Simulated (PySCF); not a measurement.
**How the numerical set-up moves the result for AlBr⁺**

The method stays; parts of the set-up, such as the basis or the Hamiltonian, are changed.

Program: PySCF 2.14.0. Level of theory: each script names its method and basis. These are calculated values, not measurements.

7 further runs of the same task are left out: 7 that didn't finish.

## 1. The starting structure

AlBr⁺: 2 atoms, charge 1, spin multiplicity 2.

Bond lengths: Al1–Br2 2.772 Å.

## 2. The base run

Contents of input.py:

```python
from pyscf import gto, dft

mol = gto.M(
    atom='Al 0 0 0; Br 0 0 2.772',
    basis='lanl2dz',
    ecp={'Al': 'lanl2dz', 'Br': 'lanl2dz'},
    charge=1,
    spin=1,
    verbose=4,
)
mf = dft.ROKS(mol, xc='o3lyp')
mf = mf.newton()
mf.kernel()
mf.dip_moment()
print('orbital energies (hartree):', mf.mo_energy[..., max(0, mol.nelec[1]-3):mol.nelec[0]+3].round(4))
```

Started as:

```console
OMP_NUM_THREADS=1 python input.py
```

Its log is not repeated here.

Base result: E(SCF) = -14.855238 Eh, 5 macro-iterations.

The bond length is a typed value, not an optimised one. The dipole of an ion depends on the origin.

## 3. 6-31g* (core potential off)

Variant 1 changes basis set: lanl2dz → 6-31g*; core potential: on → off. The core potential changes with it: totals don't compare.

Edit input.py of step 2 so:

```diff
@@ -4,4 +4,3 @@
     atom='Al 0 0 0; Br 0 0 2.772',
-    basis='lanl2dz',
-    ecp={'Al': 'lanl2dz', 'Br': 'lanl2dz'},
+    basis='6-31g*',
     charge=1,
```

Started as:

```console
OMP_NUM_THREADS=1 python input.py
```

Log:

```text
PySCF version 2.14.0

[INPUT] verbose = 4
[INPUT] num. atoms = 2
[INPUT] num. electrons = 47
[INPUT] charge = 1
[INPUT] spin (= nelec alpha-beta = 2S) = 1
[INPUT] symmetry False subgroup None
[INPUT] Mole.unit = angstrom
[INPUT] Symbol           X                Y                Z      unit          X                Y                Z       unit  Magmom
[INPUT]  1 Al     0.000000000000   0.000000000000   0.000000000000 AA    0.000000000000   0.000000000000   0.000000000000 Bohr   0.0
[INPUT]  2 Br     0.000000000000   0.000000000000   2.772000000000 AA    0.000000000000   0.000000000000   5.238320817294 Bohr   0.0

nuclear repulsion = 86.8598957318182
number of shells = 20
number of NR pGTOs = 146
number of NR cGTOs = 50
basis = 6-31g*
ecp = {}

******** <class 'pyscf.soscf.newton_ah.SecondOrderROKS'> ********
method = SecondOrderROKS
initial guess = minao
damping factor = 0
level_shift factor = 0
DIIS = <class 'pyscf.scf.diis.CDIIS'>
diis_start_cycle = 1
diis_space = 8
diis_damp = 0
SCF conv_tol = 1e-09
SCF conv_tol_grad = None
SCF max_cycles = 50
direct_scf = True
direct_scf_tol = 1e-13
num. doubly occ = 23  num. singly occ = 1
XC library pyscf.dft.libxc version 7.0.0
    S. Lehtola, C. Steigemann, M. J.T. Oliveira, and M. A.L. Marques.,  SoftwareX 7, 1–5 (2018)
XC functionals = o3lyp
    W.-M. Hoe, A. J. Cohen, and N. C. Handy.,  Chem. Phys. Lett. 341, 319–328 (2001)
    A. J. Cohen and N. C. Handy.,  Mol. Phys. 99, 607 (2001)
radial grids:
    Treutler-Ahlrichs [JCP 102, 346 (1995); DOI:10.1063/1.469408] (M4) radial grids

becke partition: Becke, JCP 88, 2547 (1988); DOI:10.1063/1.454033
pruning grids: <function nwchem_prune>
grids dens level: 3
symmetrized grids: False
atomic radii adjust function: <function treutler_atomic_radii_adjust>
small_rho_cutoff = 0
******** <class 'pyscf.dft.roks.ROKS'> Newton solver flags ********
SCF tol = 1e-09
conv_tol_grad = None
max. SCF cycles = 50
direct_scf = True
direct_scf_tol = 1e-13
max_cycle_inner = 12
max_stepsize = 0.05
ah_start_tol = 1e+09
ah_level_shift = 0
ah_conv_tol = 1e-12
ah_lindep = 1e-14
ah_start_cycle = 1
ah_max_cycle = 40
ah_grad_trust_region = 2.5
kf_interval = 4
kf_trust_region = 5
canonicalization = True
Set conv_tol_grad to 3.16228e-05
tot grids = 39608
Initial guess E= -2816.37230590555  |g|= 0.33365
macro= 0  E= -2816.45887505748  delta_E= -0.0865692  |g|= 0.507829  3 KF 16 JK
macro= 1  E= -2816.48741195856  delta_E= -0.0285369  |g|= 0.0792286  3 KF 12 JK
macro= 2  E= -2816.48741872854  delta_E= -6.76998e-06  |g|= 1.94526e-05  3 KF 11 JK
macro= 3  E= -2816.48741872856  delta_E= -2.45564e-11  |g|= 4.91606e-06  1 KF 2 JK
Canonicalize SCF orbitals
macro X = 4  E=-2816.48741872856  |g|= 4.91606e-06  total 11 KF 46 JK
converged SCF energy = -2816.48741872856

WARN: System has nonzero charge 1; the dipole moment is origin-dependent.
Location of origin: [0. 0. 0.]

Dipole moment(X, Y, Z, Debye): -0.00000,  0.00000,  0.45929
orbital energies (hartree): [-0.5828 -0.4773 -0.4773 -0.4747 -0.3141 -0.3141 -0.2669]
```

Wall time 8.3 s (1 thread of Arm Neoverse V2, shared host); peak memory 0.24 GiB.

Outcome: E(SCF) = -2816.487419 Eh, 4 macro-iterations.

## 4. Crenbl

Variant 2 changes basis set: lanl2dz → crenbl. The core potential changes with it: totals don't compare.

Edit input.py of step 2 so:

```diff
@@ -4,4 +4,4 @@
     atom='Al 0 0 0; Br 0 0 2.772',
-    basis='lanl2dz',
-    ecp={'Al': 'lanl2dz', 'Br': 'lanl2dz'},
+    basis='crenbl',
+    ecp={'Al': 'crenbl', 'Br': 'crenbl'},
     charge=1,
```

Started as:

```console
OMP_NUM_THREADS=1 python input.py
```

Log:

```text
[... 4 set-up lines left out, the same as in an earlier log ...]
[INPUT] num. electrons = 19
[... 8 set-up lines left out, the same as in an earlier log ...]
nuclear repulsion = 9.73594435675325
number of shells = 18
number of NR pGTOs = 48
number of NR cGTOs = 48
basis = crenbl
ecp = {'Al': 'crenbl', 'Br': 'crenbl'}
[... 15 set-up lines left out, the same as in an earlier log ...]
num. doubly occ = 9  num. singly occ = 1
[... 34 set-up lines left out, the same as in an earlier log ...]
Initial guess E= -157.857141008142  |g|= 0.620014
macro= 0  E= -157.956011372731  delta_E= -0.0988704  |g|= 0.447575  3 KF 16 JK
macro= 1  E= -158.009853819952  delta_E= -0.0538424  |g|= 0.122667  3 KF 19 JK
macro= 2  E= -158.010806039932  delta_E= -0.00095222  |g|= 0.00637503  3 KF 9 JK
macro= 3  E= -158.010806238514  delta_E= -1.98582e-07  |g|= 3.12264e-05  2 KF 8 JK
macro= 4  E= -158.010806238515  delta_E= -1.08002e-12  |g|= 7.09921e-06  1 KF 2 JK
Canonicalize SCF orbitals
macro X = 5  E=-158.010806238515  |g|= 7.09921e-06  total 13 KF 60 JK
converged SCF energy = -158.010806238515

WARN: System has nonzero charge 1; the dipole moment is origin-dependent.
Location of origin: [0. 0. 0.]

Dipole moment(X, Y, Z, Debye):  0.00000,  0.00000,  0.44922
orbital energies (hartree): [-0.5904 -0.4768 -0.4768 -0.4754 -0.3146 -0.3146 -0.266 ]
```

Wall time 8.1 s (1 thread of Arm Neoverse V2, shared host).

Result: E(SCF) = -158.010806 Eh, 5 macro-iterations.

## 5. Density fitting cc-pvdz-jkfit

Variant 3 changes density fitting: none → cc-pvdz-jkfit.

Edit input.py of step 2 so:

```diff
@@ -11,2 +11,3 @@
 mf = dft.ROKS(mol, xc='o3lyp')
+mf = mf.density_fit(auxbasis='cc-pvdz-jkfit')
 mf = mf.newton()
```

Started as:

```console
OMP_NUM_THREADS=1 python input.py
```

Log:

```text
[... 4 set-up lines left out, the same as in an earlier log ...]
[INPUT] num. electrons = 9
[... 8 set-up lines left out, the same as in an earlier log ...]
nuclear repulsion = 4.00891826454546
number of shells = 8
number of NR pGTOs = 24
number of NR cGTOs = 16
basis = lanl2dz
ecp = {'Al': 'lanl2dz', 'Br': 'lanl2dz'}
[... 1 set-up line left out, the same as in an earlier log ...]
******** <class 'pyscf.soscf.newton_ah.SecondOrderDFROKS'> ********
method = SecondOrderDFROKS
[... 10 set-up lines left out, the same as in an earlier log ...]
direct_scf = False
num. doubly occ = 4  num. singly occ = 1
[... 14 set-up lines left out, the same as in an earlier log ...]
******** <class 'pyscf.df.df_jk.DFROKS'> Newton solver flags ********
[... 3 set-up lines left out, the same as in an earlier log ...]
direct_scf = False
[... 14 set-up lines left out, the same as in an earlier log ...]
******** <class 'pyscf.df.df.DF'> ********
auxbasis = cc-pvdz-jkfit
Initial guess E= -13.6028987210753  |g|= 1.45773
macro= 0  E= -14.7389839323211  delta_E= -1.13609  |g|= 0.538296  3 KF 16 JK
macro= 1  E= -14.8501837978597  delta_E= -0.1112  |g|= 0.0868684  3 KF 12 JK
macro= 2  E= -14.8552404942783  delta_E= -0.0050567  |g|= 0.0101755  3 KF 9 JK
macro= 3  E= -14.8552469967539  delta_E= -6.50248e-06  |g|= 0.000152357  2 KF 9 JK
macro= 4  E= -14.8552469967585  delta_E= -4.54037e-12  |g|= 9.9373e-06  1 KF 2 JK
Canonicalize SCF orbitals
macro X = 5  E=-14.8552469967585  |g|= 9.9373e-06  total 13 KF 54 JK
converged SCF energy = -14.8552469967585

WARN: System has nonzero charge 1; the dipole moment is origin-dependent.
Location of origin: [0. 0. 0.]

Dipole moment(X, Y, Z, Debye):  0.00000,  0.00000,  0.51132
orbital energies (hartree): [-0.5963 -0.4848 -0.4848 -0.485  -0.3277 -0.3277 -0.2768]
```

Wall time 2.6 s (1 thread of Arm Neoverse V2, shared host).

Result: E(SCF) = -14.855247 Eh (-0.0003 eV from the base), 5 macro-iterations.

## 6. Side by side

| run | E(SCF) (hartree) | from base (eV) | cycles | functions |
| --- | --- | --- | --- | --- |
| base | -14.855238 | 0 | 5 macro | 16 |
| 6-31g* (core potential off) | -2816.487419 | not comparable | 4 macro | 50 |
| crenbl | -158.010806 | not comparable | 5 macro | 48 |
| density fitting cc-pvdz-jkfit | -14.855247 | -0.0003 | 5 macro | 16 |

Wall time on 1 thread of Arm Neoverse V2, shared host, start-up included: base 2.7 s; 6-31g* (core potential off) 8.3 s; crenbl 8.1 s; density fitting cc-pvdz-jkfit 2.6 s.

In words: The dearest run is “6-31g* (core potential off)”, at 8.3 s against 2.7 s.
